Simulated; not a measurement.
# Tc: stress in a strained cell

Aim: deform Tc (z strained by -1 % at fixed volume) and compute stress, forces and field gradients with LAPW and all-electron datasets made for the crystal.

Computed with an electronic-structure code (DFT PBE, scalar-relativistic, unless a step's input says otherwise).

### 1 The structure to begin with

The structure is hexagonal, space group P6_3/mmc (No. 194). The conventional cell has a = 2.740 Å, b = 2.740 Å, c = 4.398 Å, α = 90.00°, β = 90.00°, γ = 120.00°. Tc (site symmetry -6m2) is surrounded by 12 Tc at 2.71 to 2.74 Å.

Structure file:

```
Tc
1.0
     2.74000    0.00000    0.00000
    -1.37000    2.37291    0.00000
     0.00000    0.00000    4.39800
Tc
2
Direct
  0.33333 0.66667 0.25000
  0.66667 0.33333 0.75000
```

Atoms are numbered in the order of the input: Tc1, Tc2.

### 2 After the deformation

Space group P6_3/mmc before, P6_3/mmc after.

### 3 Full-potential LAPW

input.yaml

```yaml
crystal:
  lattice:
    - [2.7538037852, 0.0, 0.0]
    - [-1.3769018926, 2.3848640351, 0.0]
    - [0.0, 0.0, 4.35402]
  atoms:
    - { symbol: Tc, position: [0.3333333333, 0.6666666667, 0.25] }
    - { symbol: Tc, position: [0.6666666667, 0.3333333333, 0.75] }
kpoints:
  mp_grid: { grid: [15, 15, 8] }
scf:
  occupations: { method: fermi_dirac, width: 0.05 }
hamiltonian:
  xc: pbe
  pseudopotentials: { kind: all_electron, lapw: { basis_error: 0.001 } }
output:
  forces: true
  stress: true
  eigenvalues: true
```

The program printed, cut to the lines that bear on the results:

```text
LAPW: plane waves up to 8.321 Å⁻¹, error target 1.0e-3 eV per atom; small_component_spin mean_spin; Tc in spheres of 1.348 Å, 31 of its electrons in bands, Dirac shells []
[...]
Pseudopotentials: kind: all_electron
Pseudopotential: Tc, LAPW, valence charge 31, Koelling and Harmon's equation, gaussian nucleus
Functional definition: PBE
[...]
Crystal: 2 atoms, lattice volume = 28.595 Å³
Basis set: ecut = 263.81442653992775 eV, 287 PW (Γ), exchange–correlation at level 2
Bands: 38, of which v1, the nominal top of the filled ones, is band 31 counted from 1 (30 counted from 0)
Symmetry: 24 space group operations
Space group: P63/mmc (ITA 194), of the structure as read, at distance tolerance 3.1e-5 Å
k-points: 135 of 1800
[...]
SCF iter   1: F=—  HF=-233253.006927 eV  |F-HF|=—  |Δ(HF+E_count)|=         —  Δρ=2.28e-2  dr2=7.19e-2  ethr=1.15e-4  ⟨swp⟩=3.0  Hψ=32890  notcnv=0
[...]
SCF iter   7: F=-233252.719975 eV  HF=-233252.719975 eV  |F-HF|=4.13e-9  |Δ(HF+E_count)|=   1.81e-7  Δρ=1.71e-5  dr2=8.63e-8  ethr=3.78e-9  ⟨swp⟩=2.0  Hψ=15063  notcnv=0
[...]
SCF converged after 7 iterations
Free energy (F): -233252.719975 eV
[...]
E sigma→0 (E₀):  -233252.712245 eV
Entropy (-TS):   -0.015460 eV (-7.730 meV/atom)
Fermi energy:    24.713551 eV
[...]
--- Forces (eV/Å), atoms counted from 1 ---
  atom   1  Tc    -0.00000000     0.00000000     0.00000000
  atom   2  Tc     0.00000000    -0.00000000     0.00000000
[...]
--- Stress (GPa, compression-positive) ---
        1.696536      -0.000000       0.000000
       -0.000000       1.696536       0.000000
        0.000000       0.000000       5.487386
  P = ⅓ Tr σ = 2.9602 GPa (29.602 kbar)
--- Band table (eV; the first three rows and the last of 135) ---
[...]
```

Wall time 30 s (1 thread, shared host).

In short: pressure 2.96 GPa; no gap.

### 4 Datasets made for this crystal

Edit input.yaml of step 3 so:

```diff
@@ -14,3 +14,3 @@
   xc: pbe
-  pseudopotentials: { kind: all_electron, lapw: { basis_error: 0.001 } }
+  pseudopotentials: { kind: all_electron, datasets: crystal }
 output:
@@ -19 +19,2 @@
   eigenvalues: true
+  efg: { contact_densities: true }
```

The program printed, cut to the lines that bear on the results:

```text
[...]
band count auto-derived: 13 (N_el = 14.0; filled up to band 7; 11 by the electrons, moments and atoms)
Tc: output.efg is read without spin–orbit coupling, which moves field gradients at and beside such atoms by some per cent and up to a factor of two; PAW files take it under magnetization.noncollinear and magnetization.spin_orbit
[...]
[... 1 set-up line as earlier in the session ...]
Pseudopotential: Tc, paw, valence charge 15, recommended cutoff 320 eV (normal), Koelling and Harmon's equation, gaussian nucleus
[... 1 set-up line as earlier in the session ...]
[...]
Crystal: 2 atoms, lattice volume = 28.595 Å³
Basis set: ecut = 320 eV, 379 PW (Γ), exchange–correlation on 36×36×54 points (8 copies of the dense FFT grid, shifted against one another)
Bands: 13, of which v1, the nominal top of the filled ones, is band 7 counted from 1 (6 counted from 0)
[... 1 set-up line as earlier in the session ...]
[...]
  atom   1  Tc    -0.00000000     0.00000000     0.00000000
  atom   2  Tc     0.00000000    -0.00000000     0.00000000
[...]
--- Stress (GPa, compression-positive) ---
        1.701581       0.000000       0.000000
       -0.000000       1.701581       0.000000
        0.000000       0.000000       5.493774
  P = ⅓ Tr σ = 2.9656 GPa (29.656 kbar)
  It holds what live shells' own plane waves past their cutoff add
--- PAW observables at the nuclei: V_zz in 10²¹ V/m², potentials from the cell's mean, atoms counted from 1 ---
  atom   1  Tc V_zz =    -2.428890   η = 0.0000   by run symmetry: allowed
            electrostatic potential = -6583.231108 V   contact ρ = 655321.146160 e/Å³
  atom   2  Tc V_zz =    -2.428890   η = 0.0000   by run symmetry: allowed
            electrostatic potential = -6583.231108 V   contact ρ = 655321.146160 e/Å³
--- Band table (eV; the first three rows and the last of 135) ---
  k-point 0: bands = ["17.4236", "19.2884", "23.1559", "23.1559", "23.3955", "23.9111", "23.9111", "24.4944", "24.4944", "26.5734", "27.2679"]
[...]
```

Wall time 11 s (1 thread, shared host).

In short: pressure 2.97 GPa; no gap; Vzz Tc1 -2.43 (η = 0.00) (10²¹ V/m²).

### 5 Side by side

Stress (GPa, compression positive):

```csv
method,xx,yy,zz,yz,xz,xy
LAPW,1.70,1.70,5.49,0.00,0.00,0.00
crystal datasets,1.70,1.70,5.49,0.00,0.00,0.00
```

```
          method  pressure (GPa)  Vzz Tc1 (10²¹ V/m²)  SCF cycles, all passes  time
            LAPW            2.96                    –                       7  30 s
crystal datasets            2.97                -2.43                       8  11 s
```

### 6 What came out

| quantity | value |
| --- | --- |
| pressure | LAPW 2.96, crystal datasets 2.97 GPa |
| largest shear or deviatoric stress (LAPW) | 2.53 GPa |

The largest part of the stress beyond the pressure is 2.53 GPa in size, in the zz component; the atoms are carried along and not relaxed. No run of the undeformed cell stands beside it, so the pressure holds what the given cell had before the change. Crystal datasets: stress within 0.01 GPa of LAPW.
